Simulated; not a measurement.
# KF: structure types compared, part 2 of 4

Aim: relax 2 candidate structures of KF by the same steps and rank them by energy.

DFT PBE, scalar-relativistic, plane waves, PAW. The steps go on from the part before.

## Step 4: A loose first relaxation (candidate A)

The input, input.yaml:

```yaml
crystal:
  lattice:
    - [3.2490320923, 0.0, 0.0]
    - [0.0, 3.2490320923, 0.0]
    - [0.0, 0.0, 3.2490320923]
  atoms:
    - { symbol: K, position: [0.5, 0.5, 0.5] }
    - { symbol: F, position: [0.0, 0.0, 0.0] }
basis:
  ecutwfc: 420
kpoints:
  mp_grid: { grid: [6, 6, 6] }
hamiltonian:
  xc: pbe
scf:
  occupations: { method: gaussian, width: 0.1 }
  lower_state_search: "off"
output:
  forces: true
  stress: true
  eigenvalues: true
relax:
  adjacent_minimum: "off"
  f_tol: 0.04
  max_steps: 70
  cell: { stress_tol: 0.4 }
```

On the command line:

```
$ dft run input.yaml --threads 1 --pin off --max-ram 2560MiB --backend cpu --events-out ev --progress --plain --runs-dir out
```

The log of the run, cut to the lines that bear on the results:

```text
Warning: RAYON_NUM_THREADS=1 ignored (pool sized by the plan → 1); use --threads N
[...]
Pseudopotentials: kind: paw
Pseudopotential: K, paw, valence charge 9, recommended cutoff 420 eV (normal), K.paw
Pseudopotential: F, paw, valence charge 7, recommended cutoff 420 eV (normal), F.paw
Functional definition: PBE
[...]
Crystal: 2 atoms, lattice volume = 34.297 Å³
[...]
--- Relaxed structure (1 steps of the walk, 1 accepted, 1 SCFs on fresh bases) ---
  F+E_penalty+E_count = -2348.59673658 eV   max|allowed force component| = 3.944e-30 eV/Å   (the final SCF, on the basis selected at the relaxed cell)
  cell:  # Å, volume = 34.2975 Å³
    - [3.2490320923, 0.0, 0.0]
    - [0.0, 3.2490320923, 0.0]
    - [0.0, 0.0, 3.2490320923]
  atoms:
    - { symbol: K, position: [0.5, 0.5, 0.5] }
    - { symbol: F, position: [0.0, 0.0, 0.0] }
```

It took 1.7 s on 1 thread of Arm Neoverse V1, shared host; peak memory 0.27 GiB.

The steps of the relaxation:

| step | energy from step 1 (eV/cell) | largest force component (eV/Å) | pressure (GPa) | volume (Å³) |
| --- | --- | --- | --- | --- |
| 1 | 0.0000 | 0.0000 | 0.30 | 34.30 |
| 2 | 0.0000 | 0.0000 | 0.30 | 34.30 |

Step 1 is the start. Step 2 repeats the geometry before it on a plane-wave basis chosen anew for that cell, so its energy need not be comparable with the rows above.

|  | before | after | change |
| --- | --- | --- | --- |
| a (Å) | 3.249 | 3.249 | 0.0 % |
| b (Å) | 3.249 | 3.249 | 0.0 % |
| c (Å) | 3.249 | 3.249 | 0.0 % |
| volume (Å³/atom) | 17.15 | 17.15 | 0.0 % |
| shortest distance (Å) | 2.814 | 2.814 | 0.0 % |
| space group (0.01 Å) | Pm-3m | Pm-3m | same |

The run keeps the 48 symmetry operations of the start, so it could not have lowered the symmetry.

## Step 5: Full relaxation (candidate A)

The input, input.yaml:

```yaml
crystal:
  lattice:
    - [3.2490320923, 0.0, 0.0]
    - [0.0, 3.2490320923, 0.0]
    - [0.0, 0.0, 3.2490320923]
  atoms:
    - { symbol: K, position: [0.5, 0.5, 0.5] }
    - { symbol: F, position: [0.0, 0.0, 0.0] }
basis:
  ecutwfc: 420
kpoints:
  mp_grid: { grid: [8, 8, 8] }
hamiltonian:
  xc: pbe
scf:
  occupations: { method: gaussian, width: 0.02 }
output:
  forces: true
  stress: true
  eigenvalues: true
relax:
  adjacent_minimum: "off"
  f_tol: 0.01
  max_steps: 80
  cell: { stress_tol: 0.05 }
```

On the command line:

```
$ dft run input.yaml --threads 1 --pin off --max-ram 2560MiB --backend cpu --events-out ev --progress --plain --runs-dir out
```

The log of the run, cut to the lines that bear on the results:

```text
Warning: RAYON_NUM_THREADS=1 ignored (pool sized by the plan → 1); use --threads N
[...]
[... 4 set-up lines as earlier in the session ...]
[...]
Crystal: 2 atoms, lattice volume = 34.297 Å³
[...]
  F+E_penalty+E_count = -2348.59706469 eV   max|allowed force component| = 7.346e-30 eV/Å   (the final SCF, on the basis selected at the relaxed cell)
  cell:  # Å, volume = 34.5701 Å³
    - [3.257618211556066, 1.424385688036393e-34, 3.209883240645393e-35]
    - [2.0663623361654715e-34, 3.257618211556066, 1.6049416203226965e-35]
    - [0.0, 1.6049416203226965e-35, 3.257618211556066]
  atoms:
    - { symbol: K, position: [0.5, 0.5, 0.5] }
    - { symbol: F, position: [1.7289135691959363e-35, 6.367650422266193e-37, 6.174691318555711e-37] }
```

It took 4.6 s on 1 thread of Arm Neoverse V1, shared host; peak memory 0.28 GiB.

The steps of the relaxation:

```csv
step,energy from step 1 (eV/cell),largest force component (eV/Å),pressure (GPa),volume (Å³)
1,0.0000,0.0000,0.30,34.30
2,0.0005,0.0000,-0.08,34.64
3,0.0003,0.0000,0.00,34.57
4,-0.0003,0.0000,0.04,34.57
```

Step 1 is the start. Step 4 repeats the geometry before it on a plane-wave basis chosen anew for that cell, so its energy need not be comparable with the rows above. The walk judges its steps with a correction for the finite basis (Pulay term) that this column leaves out, so accepted steps can climb here and lower ones be refused.

|  | before | after | change |
| --- | --- | --- | --- |
| a (Å) | 3.249 | 3.258 | +0.3 % |
| b (Å) | 3.249 | 3.258 | +0.3 % |
| c (Å) | 3.249 | 3.258 | +0.3 % |
| volume (Å³/atom) | 17.15 | 17.29 | +0.8 % |
| shortest distance (Å) | 2.814 | 2.821 | +0.3 % |
| space group (0.01 Å) | Pm-3m | Pm-3m | same |

Forces and stress were held to the start's 48 operations: a distortion of lower symmetry was not tested.

## Step 6: Variant: starting moments, mp_grid.grid [10, 10, 10], spin_polarized true

The input, input.yaml:

```yaml
crystal:
  lattice:
    - [3.2576182116, 0.0, 0.0]
    - [0.0, 3.2576182116, 0.0]
    - [0.0, 0.0, 3.2576182116]
  atoms:
    - { symbol: K, position: [0.5, 0.5, 0.5], spin: 1.0 }
    - { symbol: F, position: [0.0, 0.0, 0.0], spin: 1.0 }
basis:
  ecutwfc: 420
kpoints:
  mp_grid: { grid: [10, 10, 10] }
hamiltonian:
  xc: pbe
scf:
  occupations: { method: gaussian, width: 0.02 }
output:
  forces: true
  eigenvalues: true
  stress: true
magnetization:
  spin_polarized: true
```

On the command line:

```
$ dft run input.yaml --threads 1 --pin off --max-ram 2560MiB --backend cpu --events-out ev --progress --plain --runs-dir out
```

The log of the run, cut to the lines that bear on the results:

```text
Warning: RAYON_NUM_THREADS=1 ignored (pool sized by the plan → 1); use --threads N
[...]
[... 4 set-up lines as earlier in the session ...]
[...]
Crystal: 2 atoms, lattice volume = 34.570 Å³
Basis set: ecut = 420 eV, 691 PW (Γ), exchange–correlation on 48×48×48 points (8 copies of the dense FFT grid, shifted against one another)
[...]
WARN: the starting moments were not kept: the SCF closed with an absolute magnetisation of 7.5e-7 μB, where they sum to 2 μB in size (2 sites). That is at most 0.1 of that sum. Measured as dr2_m measures the in/out step, that magnetisation stands 2.6e-13 eV from none, at or under the [...]
Free energy (F): -2348.597045 eV
[...]
E sigma→0 (E₀):  -2348.597045 eV
Fermi energy:    5.817477 eV
[...]
--- Forces (eV/Å), atoms counted from 1 ---
  atom   1  K      0.00000000     0.00000000     0.00000000
  atom   2  F     -0.00000000     0.00000000    -0.00000000
[...]
--- Stress (GPa, compression-positive) ---
        0.035267       0.000000       0.000000
        0.000000       0.035267       0.000000
        0.000000       0.000000       0.035267
  P = ⅓ Tr σ = 0.0353 GPa (0.353 kbar)
--- Band table (eV; the first three rows and the last of 112) ---
  k-point 0 ↑: bands = ["-24.3273", "-16.2204", "-7.3576", "-7.3576", "-7.3576", "2.6258", "2.6258", "2.6258", "8.9582", "10.9781", "10.9781", "16.3176", "16.3176"]
[...]
```

Run time: 4.5 s. Hardware: 1 thread of Arm Neoverse V1, shared host; peak memory 0.29 GiB.

| run | ending | energy change | pressure (GPa) | gap (eV) | force (eV/Å) | cycles | time |
| --- | --- | --- | --- | --- | --- | --- | --- |
| step 5 | converged | 0 | 0.0 | 6.28 | 0.00 | - | 4.6 s |
| variant | converged | 0.0 meV/atom | 0.0 | 6.28 | 0.00 | 12 | 4.5 s |

With the changed spin polarisation and k-point mesh the energy stays within 0.5 meV/atom: no moment survives, so both runs end on the same non-magnetic state.

## Step 7: Candidate B: HCl type (Fmmm, No. 69)

The structure is orthorhombic, space group Fmmm (No. 69). The conventional cell has a = 5.142 Å, b = 5.469 Å, c = 5.838 Å, α = 90.00°, β = 90.00°, γ = 90.00°. K (site symmetry mmm) is surrounded by 6 F at 2.57 to 2.92 Å. Around F (site symmetry mmm) lie 6 K at 2.57 to 2.92 Å.

```xyz
2
Lattice="0.0000 2.7347 2.9188 2.5712 0.0000 2.9188 2.5712 2.7347 0.0000" Properties=species:S:1:pos:R:3 pbc="T T T"
K     0.0000    0.0000    0.0000
F     2.5712    2.7347    2.9188
```

## Step 8: A first look at the start (candidate B)

The input, input.yaml:

```yaml
crystal:
  lattice:
    - [0.0, 2.7347314293, 2.9187507405]
    - [2.5711587083, 0.0, 2.9187507405]
    - [2.5711587083, 2.7347314293, 0.0]
  atoms:
    - { symbol: K, position: [0.0, 0.0, 0.0] }
    - { symbol: F, position: [0.5, 0.5, 0.5] }
basis:
  ecutwfc: 420
kpoints:
  mp_grid: { grid: [6, 6, 6] }
hamiltonian:
  xc: pbe
scf:
  occupations: { method: gaussian, width: 0.1 }
  lower_state_search: "off"
output:
  forces: true
  stress: true
  eigenvalues: true
```

On the command line:

```
$ dft run input.yaml --threads 1 --pin off --max-ram 2560MiB --backend cpu --events-out ev --progress --plain --runs-dir out
```

The log of the run:

```text
Warning: RAYON_NUM_THREADS=1 ignored (pool sized by the plan → 1); use --threads N
[... 9 set-up lines as earlier in the session ...]
Crystal: 2 atoms, lattice volume = 41.046 Å³
Basis set: ecut = 420 eV, 821 PW (Γ), exchange–correlation on 54×54×54 points (8 copies of the dense FFT grid, shifted against one another)
Bands: 12, of which v1, the nominal top of the filled ones, is band 8 counted from 1 (7 counted from 0)
Symmetry: 8 space group operations
Space group: Fmmm (ITA 69), of the structure as read, at distance tolerance 3.4e-5 Å
k-points: 46 of 216
[... 8 set-up lines as earlier in the session ...]
SCF iter   1: F=—  HF=-2348.760405 eV  |F-HF|=—  |Δ(HF+E_count)|=         —  Δρ=6.46e-4  dr2=6.47e-5  ethr=1.77e-3  ⟨swp⟩=5.5  Hψ=3404  notcnv=0
preconditioner: auto → none  [insulator: Δε(μ)=5.679 eV  Ē_g=17.345 eV  σ=0.100 eV  W_gap=1.00  n_scr=12 (ndim 8)  ℏωp=21.7 eV  f_vac=0.158  D(μ)=0.00/eV (n_scr^D=0)  ε∞_Penn≈2.6]
SCF iter   2: F=—  HF=-2348.760327 eV  |F-HF|=—  |Δ(HF+E_count)|=   7.75e-5  Δρ=9.03e-4  dr2=2.75e-4  ethr=4.04e-7  ⟨swp⟩=2.4  Hψ=1322  notcnv=0
SCF iter   3: F=—  HF=-2348.760282 eV  |F-HF|=—  |Δ(HF+E_count)|=   4.53e-5  Δρ=3.51e-4  dr2=4.96e-5  ethr=4.04e-7  ⟨swp⟩=2.0  Hψ=874  notcnv=0
SCF iter   4: F=—  HF=-2348.760309 eV  |F-HF|=—  |Δ(HF+E_count)|=   2.72e-5  Δρ=2.19e-4  dr2=1.51e-5  ethr=3.10e-7  ⟨swp⟩=2.0  Hψ=874  notcnv=0
SCF iter   5: F=—  HF=-2348.760307 eV  |F-HF|=—  |Δ(HF+E_count)|=   2.60e-6  Δρ=1.30e-4  dr2=5.30e-6  ethr=9.43e-8  ⟨swp⟩=1.0  Hψ=552  notcnv=0
SCF iter   6: F=—  HF=-2348.760306 eV  |F-HF|=—  |Δ(HF+E_count)|=   1.12e-6  Δρ=5.98e-5  dr2=1.15e-6  ethr=3.31e-8  ⟨swp⟩=1.6  Hψ=607  notcnv=0
SCF iter   7: F=-2348.760305 eV  HF=-2348.760305 eV  |F-HF|=3.45e-8  |Δ(HF+E_count)|=   2.87e-7  Δρ=1.12e-5  dr2=4.02e-8  ethr=6.25e-10  ⟨swp⟩=3.0  Hψ=2064  notcnv=0
SCF 1 converged in 7 iterations: F = -2348.760305 eV  dr2 = 4.02e-8
SCF converged after 7 iterations
Free energy (F): -2348.760305 eV
Harris-Foulkes:  -2348.760305 eV  (|F-HF|=3.45e-8)
Internal energy: -2348.760305 eV  (E = F + TS)
E sigma→0 (E₀):  -2348.760305 eV
Fermi energy:    3.900747 eV
--- Per-component energies (eV) ---
  E_band       = -134.255071
  E_kinetic    = 461.730321
  E_local      = -1156.791471  (includes V_loc(G=0)·N_el)
  E_nonlocal   = 85.891210
  E_hartree    = 419.172152
  E_xc         = -216.275205
  E_vxc        = -268.816453  (∫ρ·V_xc dr)
  E_paw        = -982.114915  (= ΣΔE_a)
  E_vpaw       = -94.609628  (= ΣTr[D̂ρ^β])
  E_aug_tail   = 0.002054  (compensation charges beyond the density's cutoff)
  E_ewald      = -960.374451
  E_smearing   = -0.000000  (= −TS)
  E_closure    = 0.000000  (closes the sum)
  Σ components = -2348.760305   (vs F -2348.760305, Δ=0.00e0)
--- Forces (eV/Å), atoms counted from 1 ---
  atom   1  K      0.00000000     0.00000000     0.00000000
  atom   2  F      0.00000000     0.00000000     0.00000000
  max |Σ_I F_I| component: 1.28e-29 eV/Å
--- Stress (GPa, compression-positive) ---
        2.846856       0.000000       0.000000
        0.000000      -0.584649       0.000000
        0.000000       0.000000      -2.223924
  P = ⅓ Tr σ = 0.0128 GPa (0.128 kbar)
--- Band table (eV; the first three rows and the last of 46) ---
  k-point 0: bands = ["-25.3182", "-17.6556", "-8.6554", "-8.6066", "-8.6053", "0.9144", "0.9589", "1.0589", "6.7426", "11.1671", "11.5279", "11.8244"]
  k-point 1: bands = ["-25.3006", "-17.6736", "-8.6966", "-8.6370", "-8.5977", "0.7597", "0.8673", "0.9281", "7.4302", "11.0972", "11.6633", "12.0132"]
  k-point 2: bands = ["-25.2651", "-17.7101", "-8.8006", "-8.6773", "-8.5788", "0.4050", "0.7344", "0.7358", "8.9414", "10.7898", "12.2144", "12.6900"]
  k-point 45: bands = ["-25.2517", "-17.6569", "-9.0787", "-8.7491", "-8.7066", "0.6308", "0.9071", "1.0131", "9.3683", "10.8918", "11.6065", "14.1706"]
```

Run time: 1.5 s. Hardware: 1 thread of Arm Neoverse V1, shared host; peak memory 0.28 GiB.

Read-out: pressure 0.0 GPa, largest force 0.00 eV/Å, gap on this mesh 5.68 eV. The gap decides the next run's mesh: 8×8×8 points and a smearing of 0.02 eV.

(Continued in part 3 of 4.)
